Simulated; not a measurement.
# The molybdenum atom (septet): density functionals in def2-TZVPD

Aim: run the molybdenum atom (septet) with a set of functionals in one basis and compare levels, spin and time.

Computed with an electronic-structure code, Gaussian basis. Level: def2-TZVPD, all electrons in the functionals, frozen cores in the correlation of double hybrids and RPA.

The runs, in order: SPW92, PBE, BLYP, revPBE, r2SCAN, B97M-V, PBE0, B3LYP, r2SCANh, r2SCAN0, BHLYP, CAM-B3LYP, wB97X-V, wB97M-V, HSE06, B2PLYP, PBE-QIDH, RPA-PBE.

1 further run of the same task is left out (it didn't finish).

### Step 1. The atom

A free atom, in its lowest state of this spin that the program finds. No spin-orbit coupling is included. Elements past krypton take def2 core potentials.

1 atom, charge 0, spin multiplicity 7.

No dispersion term is added; B97M-V, wB97X-V, wB97M-V hold VV10 nonlocal correlation. B3LYP takes the VWN-RPA correlation. HSE06 is the plane-wave form.

### Step 2. SPW92 (unrestricted)

File in.yaml:

```yaml
crystal:
  periodic: [false, false, false]
  atoms:
    - {symbol: Mo, position_ang: [0.000000, 0.000000, 0.000000]}
basis:
  gaussian: {orbitals: def2-TZVPD}
magnetization: {spin_polarized: true, initial_magnetization: 6}
hamiltonian: {xc: {name: SPW92}}
```

The run is started by

```console
$ dft run in.yaml --threads 1 --pin off --events-out ev --progress --plain --max-ram 2393MiB
```

Log:

```text
Functional definition: SPW92
  name "SPW92"
  cite "Dirac, Proc. Camb. Phil. Soc. 26, 376 (1930) doi:10.1017/S0305004100016108"
  cite "Slater, Phys. Rev. 81, 385 (1951) doi:10.1103/PhysRev.81.385"
  cite "Perdew & Wang, Phys. Rev. B 45, 13244 (1992) doi:10.1103/PhysRevB.45.13244"
  exchange = slater_x
  correlation = pw_c
299 factors; their error is unknown
mean field evaluation 1: about -1847.1932 eV, gradient 1.8e1 eV
mean field evaluation 2: about -1845.6370 eV, gradient 2.7e1 eV
mean field evaluation 4: about -1848.8334 eV, gradient 1.2e-1 eV
mean field evaluation 8: about -1848.8308 eV, gradient 5.0e-6 eV
mean field -1848.83084222 eV, -67.9432802692 hartree, gradient 4.9e-6 eV, S^2 12.000120; 0 other end points of the search recorded, 0 dependent functions left out
reference -1848.83086957 eV, -67.9432812742 hartree; 10, 4 occupied and 30, 36 virtual orbitals, 299 factors
Total energy: -1848.83086957 eV, -67.9432812742 hartree
```

It took 0.21 s on 1 thread of Intel Xeon 6975P-C, shared host.

From the report: ⟨S²⟩ of the determinant 12.000 (pure septet: 12.00).

### Step 3. PBE (unrestricted)

in.yaml, as its differences from that of step 2:

```diff
@@ -7,2 +7,3 @@
 magnetization: {spin_polarized: true, initial_magnetization: 6}
-hamiltonian: {xc: {name: SPW92}}
+hamiltonian: {xc: {name: PBE}}
+output: {orbitals: {seedname: orbitals}}
```

Same command.

Log:

```text
Functional definition: PBE
  name "PBE"
  cite "Perdew, Burke & Ernzerhof, Phys. Rev. Lett. 77, 3865 (1996) doi:10.1103/PhysRevLett.77.3865"
  parent pbe
  parameter kappa = 0.804
  parameter beta = 0.06672455060314922
  exchange = pbe_x(kappa = kappa, mu = beta*pi^2/3)
  correlation = pbe_c(beta = beta)
299 factors; their error is unknown
mean field evaluation 1: about -1851.8633 eV, gradient 2.0e1 eV
mean field evaluation 2: about -1850.1624 eV, gradient 2.8e1 eV
mean field evaluation 4: about -1853.7537 eV, gradient 1.1e-1 eV
mean field evaluation 8: about -1853.7510 eV, gradient 4.4e-6 eV
mean field -1853.75097311 eV, -68.1240917444 hartree, gradient 4.1e-6 eV, S^2 12.000376; 0 other end points of the search recorded, 0 dependent functions left out
reference -1853.75100782 eV, -68.1240930198 hartree; 10, 4 occupied and 30, 36 virtual orbitals, 299 factors
Total energy: -1853.75100782 eV, -68.1240930198 hartree
```

Run time: 0.39 s. Hardware: 1 thread of Intel Xeon 6975P-C, shared host.

From the report: ⟨S²⟩ of the determinant 12.000 (pure septet: 12.00).

### Step 4. BLYP (unrestricted)

in.yaml, as its differences from that of step 3:

```diff
@@ -7,3 +7,2 @@
 magnetization: {spin_polarized: true, initial_magnetization: 6}
-hamiltonian: {xc: {name: PBE}}
-output: {orbitals: {seedname: orbitals}}
+hamiltonian: {xc: {name: BLYP}}
```

The command is unchanged.

Log:

```text
Functional definition: BLYP
  name "BLYP"
  cite "Becke, Phys. Rev. A 38, 3098 (1988) doi:10.1103/PhysRevA.38.3098"
  cite "Lee, Yang & Parr, Phys. Rev. B 37, 785 (1988) doi:10.1103/PhysRevB.37.785"
  parameter beta = 0.0042
  parameter a = 0.04918
  parameter b = 0.132
  parameter c = 0.2533
  parameter d = 0.349
  exchange = b88_x(beta = beta)
  correlation = lyp_c(a = a, b = b, c = c, d = d)
299 factors; their error is unknown
mean field evaluation 1: about -1850.1707 eV, gradient 2.1e1 eV
mean field evaluation 2: about -1848.0380 eV, gradient 3.0e1 eV
mean field evaluation 4: about -1852.1901 eV, gradient 1.5e-1 eV
mean field evaluation 8: about -1852.1875 eV, gradient 1.9e-3 eV
mean field -1852.18750761 eV, -68.0666354467 hartree, gradient 2.2e-5 eV, S^2 12.000061; 0 other end points of the search recorded, 0 dependent functions left out
reference -1852.18773125 eV, -68.0666436656 hartree; 10, 4 occupied and 30, 36 virtual orbitals, 299 factors
Total energy: -1852.18773125 eV, -68.0666436656 hartree
```

It took 0.48 s on 1 thread of Intel Xeon 6975P-C, shared host.

From the report: ⟨S²⟩ of the determinant 12.000 (pure septet: 12.00).

### Step 5. revPBE (unrestricted)

in.yaml, as its differences from that of step 4:

```diff
@@ -7,2 +7,2 @@
 magnetization: {spin_polarized: true, initial_magnetization: 6}
-hamiltonian: {xc: {name: BLYP}}
+hamiltonian: {xc: {name: revPBE}}
```

Launched as before.

Log:

```text
Functional definition: revPBE
  name "revPBE"
  cite "Zhang & Yang, Phys. Rev. Lett. 80, 890 (1998) doi:10.1103/PhysRevLett.80.890"
  cite "Perdew, Burke & Ernzerhof, Phys. Rev. Lett. 77, 3865 (1996) doi:10.1103/PhysRevLett.77.3865"
  parameter kappa = 1.245
  parameter beta = 0.06672455060314922
  exchange = pbe_x(kappa = kappa, mu = beta*pi^2/3)
  correlation = pbe_c(beta = beta)
299 factors; their error is unknown
mean field evaluation 1: about -1852.9235 eV, gradient 2.0e1 eV
mean field evaluation 2: about -1851.2548 eV, gradient 2.8e1 eV
mean field evaluation 4: about -1854.8422 eV, gradient 1.1e-1 eV
mean field evaluation 8: about -1854.8395 eV, gradient 1.7e-5 eV
mean field -1854.83952125 eV, -68.1640951505 hartree, gradient 1.7e-5 eV, S^2 12.000492; 0 other end points of the search recorded, 0 dependent functions left out
reference -1854.83956449 eV, -68.1640967396 hartree; 10, 4 occupied and 30, 36 virtual orbitals, 299 factors
Total energy: -1854.83956449 eV, -68.1640967396 hartree
```

It took 0.39 s on 1 thread of Intel Xeon 6975P-C, shared host.

From the report: ⟨S²⟩ of the determinant 12.000 (pure septet: 12.00).

### Step 6. r2SCAN (unrestricted)

in.yaml, as its differences from that of step 5:

```diff
@@ -7,2 +7,2 @@
 magnetization: {spin_polarized: true, initial_magnetization: 6}
-hamiltonian: {xc: {name: revPBE}}
+hamiltonian: {xc: {name: r2SCAN}}
```

Same command.

Log:

```text
Functional definition: r2SCAN
  name "r2SCAN"
  cite "Furness, Kaplan, Ning, Perdew & Sun, J. Phys. Chem. Lett. 11, 8208 (2020) doi:10.1021/acs.jpclett.0c02405"
  cite "Furness, Kaplan, Ning, Perdew & Sun, J. Phys. Chem. Lett. 11, 9248 (2020) doi:10.1021/acs.jpclett.0c03077"
  parent r2scan
  parameter k0 = 0.174
  parameter k1 = 0.065
  parameter a1 = 4.9479
  exchange = r2scan_x(k0 = k0, k1 = k1, a1 = a1)
  correlation = r2scan_c
299 factors; their error is unknown
mean field evaluation 1: about -1852.8475 eV, gradient 1.9e1 eV
mean field evaluation 2: about -1852.1546 eV, gradient 2.3e1 eV
mean field evaluation 4: about -1854.5449 eV, gradient 1.1e-1 eV
mean field evaluation 8: about -1854.5421 eV, gradient 1.3e-3 eV
mean field -1854.54205373 eV, -68.1531634207 hartree, gradient 2.7e-6 eV, S^2 12.000972; 0 other end points of the search recorded, 0 dependent functions left out
reference -1854.54207155 eV, -68.1531640755 hartree; 10, 4 occupied and 30, 36 virtual orbitals, 299 factors
Total energy: -1854.54207155 eV, -68.1531640755 hartree
```

Run time: 0.78 s. Hardware: 1 thread of Intel Xeon 6975P-C, shared host.

From the report: ⟨S²⟩ of the determinant 12.001 (pure septet: 12.00).

### Step 7. B97M-V (unrestricted)

in.yaml, as its differences from that of step 6:

```diff
@@ -7,2 +7,2 @@
 magnetization: {spin_polarized: true, initial_magnetization: 6}
-hamiltonian: {xc: {name: r2SCAN}}
+hamiltonian: {xc: {name: B97M-V}}
```

Launched as before.

Log:

```text
Functional definition: B97M-V
  name "B97M-V"
  cite "Mardirossian & Head-Gordon, J. Chem. Phys. 142, 074111 (2015) doi:10.1063/1.4907719"
  cite "Becke, J. Chem. Phys. 107, 8554 (1997) doi:10.1063/1.475007"
  cite "Vydrov & Van Voorhis, J. Chem. Phys. 133, 244103 (2010) doi:10.1063/1.3521275"
  # Of w^i u^j: cxij and so on, Table III.
  parameter cx00 = 1.000
  parameter cx01 = 1.308
  parameter cx02 = 1.901
  parameter cx10 = 0.416
  parameter cx11 = 3.070
  parameter css00 = 1.000
  parameter css02 = -1.855
  parameter css10 = -5.668
  parameter css32 = -20.497
  parameter css42 = -20.364
  parameter cos00 = 1.000
  parameter cos01 = 1.573
  parameter cos03 = -6.298
  parameter cos10 = 2.535
  parameter cos32 = -6.427
  parameter b = 6.0
  parameter c = 0.01
  gx(w, u) = cx00 + cx01*u + cx02*u^2 + (cx10 + cx11*u)*w
  gss(w, u) = css00 + css02*u^2 + css10*w + (css32*w^3 + css42*w^4)*u^2
  gos(w, u) = cos00 + cos01*u + cos03*u^3 + cos10*w + cos32*w^3*u^2
  exchange = spin_sum(e_x_unif_s*gx(b97_w, b97_u_x))
  correlation = spin_sum(e_c_pw_mod_same_spin*gss(b97_w, b97_u_same))
      + integral(e_c_pw_mod_opposite_spin*gos(b97_w_opposite, b97_u_opposite)) + vv10(b, c)
299 factors; their error is unknown
mean field evaluation 1: about -1851.6590 eV, gradient 2.0e1 eV
mean field evaluation 2: about -1850.0389 eV, gradient 2.7e1 eV
mean field evaluation 4: about -1853.6809 eV, gradient 7.5e-2 eV
mean field evaluation 8: about -1853.6775 eV, gradient 1.8e-3 eV
mean field -1853.67745814 eV, -68.1213901190 hartree, gradient 3.1e-5 eV, S^2 12.000394; 0 other end points of the search recorded, 0 dependent functions left out
reference -1853.67750387 eV, -68.1213917995 hartree; 10, 4 occupied and 30, 36 virtual orbitals, 299 factors
Total energy: -1853.67750387 eV, -68.1213917995 hartree
```

Run time: 1.3 s. Hardware: 1 thread of Intel Xeon 6975P-C, shared host.

From the report: ⟨S²⟩ of the determinant 12.000 (pure septet: 12.00).

### Step 8. PBE0 (unrestricted)

in.yaml, as its differences from that of step 7:

```diff
@@ -7,2 +7,3 @@
 magnetization: {spin_polarized: true, initial_magnetization: 6}
-hamiltonian: {xc: {name: B97M-V}}
+hamiltonian: {xc: {name: PBE0}}
+output: {orbitals: {seedname: orbitals}}
```

The command is unchanged.

Log:

```text
Functional definition: PBE0
  name "PBE0"
  cite "Adamo & Barone, J. Chem. Phys. 110, 6158 (1999) doi:10.1063/1.478522"
  cite "Perdew, Burke & Ernzerhof, Phys. Rev. Lett. 77, 3865 (1996) doi:10.1103/PhysRevLett.77.3865"
  parent pbe
  parameter a = 0.25
  parameter kappa = 0.804
  parameter beta = 0.06672455060314922
  exchange = (1 - a)*pbe_x(kappa = kappa, mu = beta*pi^2/3) + a*exact_x
  correlation = pbe_c(beta = beta)
369 factors; their error is unknown
mean field evaluation 1: about -1851.7421 eV, gradient 1.8e1 eV
mean field evaluation 2: about -1851.8285 eV, gradient 1.8e1 eV
mean field evaluation 4: about -1853.1288 eV, gradient 2.6e-2 eV
mean field evaluation 8: about -1853.2133 eV, gradient 1.8e-3 eV
mean field -1853.21326543 eV, -68.1043313513 hartree, gradient 6.9e-5 eV, S^2 12.000699; 0 other end points of the search recorded, 0 dependent functions left out
reference -1853.21329088 eV, -68.1043322869 hartree; 10, 4 occupied and 30, 36 virtual orbitals, 369 factors
Total energy: -1853.21329088 eV, -68.1043322869 hartree
```

Run time: 0.39 s. Hardware: 1 thread of Intel Xeon 6975P-C, shared host.

From the report: ⟨S²⟩ of the determinant 12.001 (pure septet: 12.00).

### Step 9. B3LYP (unrestricted)

in.yaml, as its differences from that of step 8:

```diff
@@ -7,3 +7,2 @@
 magnetization: {spin_polarized: true, initial_magnetization: 6}
-hamiltonian: {xc: {name: PBE0}}
-output: {orbitals: {seedname: orbitals}}
+hamiltonian: {xc: {name: B3LYP}}
```

Launched as before.

Log:

```text
Functional definition: B3LYP
  name "B3LYP"
  cite "Stephens, Devlin, Chabalowski & Frisch, J. Phys. Chem. 98, 11623 (1994) doi:10.1021/j100096a001"
  cite "Becke, Phys. Rev. A 38, 3098 (1988) doi:10.1103/PhysRevA.38.3098"
  cite "Lee, Yang & Parr, Phys. Rev. B 37, 785 (1988) doi:10.1103/PhysRevB.37.785"
  cite "Vosko, Wilk & Nusair, Can. J. Phys. 58, 1200 (1980) doi:10.1139/p80-159"
  parameter a0 = 0.2
  parameter ax = 0.72
  parameter ac = 0.81
  exchange = (1 - a0 - ax)*slater_x + ax*b88_x + a0*exact_x
  correlation = (1 - ac)*vwn_rpa_c + ac*lyp_c
362 factors; their error is unknown
mean field evaluation 1: about -1852.1001 eV, gradient 1.9e1 eV
mean field evaluation 2: about -1851.8564 eV, gradient 2.1e1 eV
mean field evaluation 4: about -1853.6613 eV, gradient 5.0e-2 eV
mean field evaluation 8: about -1853.7288 eV, gradient 1.3e-3 eV
mean field -1853.72884397 eV, -68.1232785134 hartree, gradient 1.6e-6 eV, S^2 12.000155; 0 other end points of the search recorded, 0 dependent functions left out
reference -1853.72901102 eV, -68.1232846523 hartree; 10, 4 occupied and 30, 36 virtual orbitals, 362 factors
Total energy: -1853.72901102 eV, -68.1232846523 hartree
```

Run time: 0.48 s. Hardware: 1 thread of Intel Xeon 6975P-C, shared host.

From the report: ⟨S²⟩ of the determinant 12.000 (pure septet: 12.00).

### Step 10. r2SCANh (unrestricted)

in.yaml, as its differences from that of step 9:

```diff
@@ -7,2 +7,2 @@
 magnetization: {spin_polarized: true, initial_magnetization: 6}
-hamiltonian: {xc: {name: B3LYP}}
+hamiltonian: {xc: {name: r2SCANh}}
```

Launched as before.

Log:

```text
Functional definition: r2SCANh
  name "r2SCANh"
  cite "Bursch, Neugebauer, Ehlert & Grimme, J. Chem. Phys. 156, 134105 (2022) doi:10.1063/5.0086040"
  cite "Furness, Kaplan, Ning, Perdew & Sun, J. Phys. Chem. Lett. 11, 8208 (2020) doi:10.1021/acs.jpclett.0c02405"
  cite "Furness, Kaplan, Ning, Perdew & Sun, J. Phys. Chem. Lett. 11, 9248 (2020) doi:10.1021/acs.jpclett.0c03077"
  parent r2scan
  parameter a = 0.1
  parameter k0 = 0.174
  parameter k1 = 0.065
  parameter a1 = 4.9479
  exchange = (1 - a)*r2scan_x(k0 = k0, k1 = k1, a1 = a1) + a*exact_x
  correlation = r2scan_c
299 factors; their error is unknown
mean field evaluation 1: about -1852.6010 eV, gradient 1.8e1 eV
mean field evaluation 2: about -1852.4380 eV, gradient 2.0e1 eV
mean field evaluation 4: about -1854.1141 eV, gradient 7.4e-2 eV
mean field evaluation 8: about -1854.1463 eV, gradient 3.3e-4 eV
mean field -1854.14628731 eV, -68.1386192730 hartree, gradient 2.9e-5 eV, S^2 12.001077; 0 other end points of the search recorded, 0 dependent functions left out
reference -1854.14630342 eV, -68.1386198652 hartree; 10, 4 occupied and 30, 36 virtual orbitals, 299 factors
Total energy: -1854.14630342 eV, -68.1386198652 hartree
```

Wall time 0.78 s (1 thread of Intel Xeon 6975P-C, shared host).

From the report: ⟨S²⟩ of the determinant 12.001 (pure septet: 12.00).

### Step 11. r2SCAN0 (unrestricted)

in.yaml, as its differences from that of step 10:

```diff
@@ -7,2 +7,2 @@
 magnetization: {spin_polarized: true, initial_magnetization: 6}
-hamiltonian: {xc: {name: r2SCANh}}
+hamiltonian: {xc: {name: r2SCAN0}}
```

Same command.

Log:

```text
Functional definition: r2SCAN0
  name "r2SCAN0"
  cite "Bursch, Neugebauer, Ehlert & Grimme, J. Chem. Phys. 156, 134105 (2022) doi:10.1063/5.0086040"
  cite "Furness, Kaplan, Ning, Perdew & Sun, J. Phys. Chem. Lett. 11, 8208 (2020) doi:10.1021/acs.jpclett.0c02405"
  cite "Furness, Kaplan, Ning, Perdew & Sun, J. Phys. Chem. Lett. 11, 9248 (2020) doi:10.1021/acs.jpclett.0c03077"
  parent r2scan
  parameter a = 0.25
  parameter k0 = 0.174
  parameter k1 = 0.065
  parameter a1 = 4.9479
  exchange = (1 - a)*r2scan_x(k0 = k0, k1 = k1, a1 = a1) + a*exact_x
  correlation = r2scan_c
369 factors; their error is unknown
mean field evaluation 1: about -1852.1956 eV, gradient 1.7e1 eV
mean field evaluation 2: about -1852.4773 eV, gradient 1.6e1 eV
mean field evaluation 4: about -1853.4771 eV, gradient 4.2e-2 eV
mean field evaluation 8: about -1853.5613 eV, gradient 1.9e-3 eV
mean field -1853.56127200 eV, -68.1171203570 hartree, gradient 4.8e-6 eV, S^2 12.001240; 0 other end points of the search recorded, 0 dependent functions left out
reference -1853.56128557 eV, -68.1171208556 hartree; 10, 4 occupied and 30, 36 virtual orbitals, 369 factors
Total energy: -1853.56128557 eV, -68.1171208556 hartree
```

It took 0.81 s on 1 thread of Intel Xeon 6975P-C, shared host.

From the report: ⟨S²⟩ of the determinant 12.001 (pure septet: 12.00).

### Step 12. BHLYP (unrestricted)

in.yaml, as its differences from that of step 11:

```diff
@@ -7,2 +7,2 @@
 magnetization: {spin_polarized: true, initial_magnetization: 6}
-hamiltonian: {xc: {name: r2SCAN0}}
+hamiltonian: {xc: {name: BHLYP}}
```

The command is unchanged.

Log:

```text
Functional definition: BHLYP
  name "BHLYP"
  cite "Becke, J. Chem. Phys. 98, 1372 (1993) doi:10.1063/1.464304"
  cite "Becke, Phys. Rev. A 38, 3098 (1988) doi:10.1103/PhysRevA.38.3098"
  cite "Lee, Yang & Parr, Phys. Rev. B 37, 785 (1988) doi:10.1103/PhysRevB.37.785"
  parameter a = 0.5
  exchange = (1 - a)*b88_x + a*exact_x
  correlation = lyp_c
405 factors; their error is unknown
mean field evaluation 1: about -1849.2135 eV, gradient 1.6e1 eV
mean field evaluation 2: about -1849.7444 eV, gradient 1.2e1 eV
mean field evaluation 4: about -1850.3286 eV, gradient 3.9e-2 eV
mean field evaluation 8: about -1850.4981 eV, gradient 3.1e-3 eV
mean field -1850.49814661 eV, -68.0045525750 hartree, gradient 3.5e-6 eV, S^2 12.000339; 0 other end points of the search recorded, 0 dependent functions left out
reference -1850.49825794 eV, -68.0045566667 hartree; 10, 4 occupied and 30, 36 virtual orbitals, 405 factors
Total energy: -1850.49825794 eV, -68.0045566667 hartree
```

It took 0.42 s on 1 thread of Intel Xeon 6975P-C, shared host.

From the report: ⟨S²⟩ of the determinant 12.000 (pure septet: 12.00).

### Step 13. CAM-B3LYP (unrestricted)

in.yaml, as its differences from that of step 12:

```diff
@@ -7,2 +7,2 @@
 magnetization: {spin_polarized: true, initial_magnetization: 6}
-hamiltonian: {xc: {name: BHLYP}}
+hamiltonian: {xc: {name: CAM-B3LYP}}
```

Launched as before.

Log:

```text
Functional definition: CAM-B3LYP
  name "CAM-B3LYP"
  cite "Yanai, Tew & Handy, Chem. Phys. Lett. 393, 51 (2004) doi:10.1016/j.cplett.2004.06.011"
  cite "Iikura, Tsuneda, Yanai & Hirao, J. Chem. Phys. 115, 3540 (2001) doi:10.1063/1.1383587"
  cite "Becke, Phys. Rev. A 38, 3098 (1988) doi:10.1103/PhysRevA.38.3098"
  cite "Lee, Yang & Parr, Phys. Rev. B 37, 785 (1988) doi:10.1103/PhysRevB.37.785"
  cite "Vosko, Wilk & Nusair, Can. J. Phys. 58, 1200 (1980) doi:10.1139/p80-159"
  parameter alpha = 0.19
  parameter beta = 0.46
  parameter omega = 0.33/bohr
  parameter ac = 0.81
  # Exact exchange under (alpha + beta erf(omega r))/r, Becke's under what is left of 1/r.
  exchange = (1 - alpha - beta)*b88_x + beta*b88_x_sr(omega) + alpha*exact_x + beta*exact_x_lr(omega)
  correlation = (1 - ac)*vwn5_c + ac*lyp_c
362 factors; their error is unknown
75 factors; integrals over basis functions are off by at most 1.8e-4 eV
mean field evaluation 1: about -1850.4242 eV, gradient 1.7e1 eV
mean field evaluation 2: about -1850.9427 eV, gradient 1.4e1 eV
mean field evaluation 4: about -1851.6355 eV, gradient 3.5e-2 eV
mean field evaluation 8: about -1851.6992 eV, gradient 9.0e-4 eV
mean field -1851.69915399 eV, -68.0486887824 hartree, gradient 4.3e-5 eV, S^2 12.000279; 0 other end points of the search recorded, 0 dependent functions left out
reference -1851.69923261 eV, -68.0486916716 hartree; 10, 4 occupied and 30, 36 virtual orbitals, 362 factors
Total energy: -1851.69923261 eV, -68.0486916716 hartree
```

Wall time 0.48 s (1 thread of Intel Xeon 6975P-C, shared host).

From the report: ⟨S²⟩ of the determinant 12.000 (pure septet: 12.00).

### Step 14. wB97X-V (unrestricted)

in.yaml, as its differences from that of step 13:

```diff
@@ -7,2 +7,2 @@
 magnetization: {spin_polarized: true, initial_magnetization: 6}
-hamiltonian: {xc: {name: CAM-B3LYP}}
+hamiltonian: {xc: {name: wB97X-V}}
```

The command is unchanged.

Log:

```text
Functional definition: wB97X-V
  name "wB97X-V"
  cite "Mardirossian & Head-Gordon, Phys. Chem. Chem. Phys. 16, 9904 (2014) doi:10.1039/C3CP54374A"
  cite "Becke, J. Chem. Phys. 107, 8554 (1997) doi:10.1063/1.475007"
  cite "Vydrov & Van Voorhis, J. Chem. Phys. 133, 244103 (2010) doi:10.1063/1.3521275"
  parameter omega = 0.3/bohr
  parameter cx = 0.167
  parameter cx1 = 0.603
  parameter cx2 = 1.194
  parameter css0 = 0.556
  parameter css1 = -0.257
  parameter cos0 = 1.219
  parameter cos1 = -1.850
  parameter b = 6.0
  parameter c = 0.01
  exchange = spin_sum(e_x_unif_sr(omega)*poly(b97_u_x, 1 - cx, cx1, cx2)) + cx*exact_x_sr(omega) + exact_x_lr(omega)
  correlation = spin_sum(e_c_pw_same_spin*poly(b97_u_same, css0, css1))
      + integral(e_c_pw_opposite_spin*poly(b97_u_opposite, cos0, cos1)) + vv10(b, c)
331 factors; their error is unknown
73 factors; integrals over basis functions are off by at most 7.8e-5 eV
mean field evaluation 1: about -1850.3836 eV, gradient 1.6e1 eV
mean field evaluation 2: about -1851.0709 eV, gradient 1.1e1 eV
mean field evaluation 4: about -1851.4641 eV, gradient 6.3e-2 eV
mean field evaluation 8: about -1851.5199 eV, gradient 1.5e-3 eV
mean field -1851.51987801 eV, -68.0421005115 hartree, gradient 1.4e-5 eV, S^2 12.000873; 0 other end points of the search recorded, 0 dependent functions left out
reference -1851.51988019 eV, -68.0421005917 hartree; 10, 4 occupied and 30, 36 virtual orbitals, 331 factors
Total energy: -1851.51988019 eV, -68.0421005917 hartree
```

It took 1.3 s on 1 thread of Intel Xeon 6975P-C, shared host.

From the report: ⟨S²⟩ of the determinant 12.001 (pure septet: 12.00).

(Continued in part 2 of 2.)
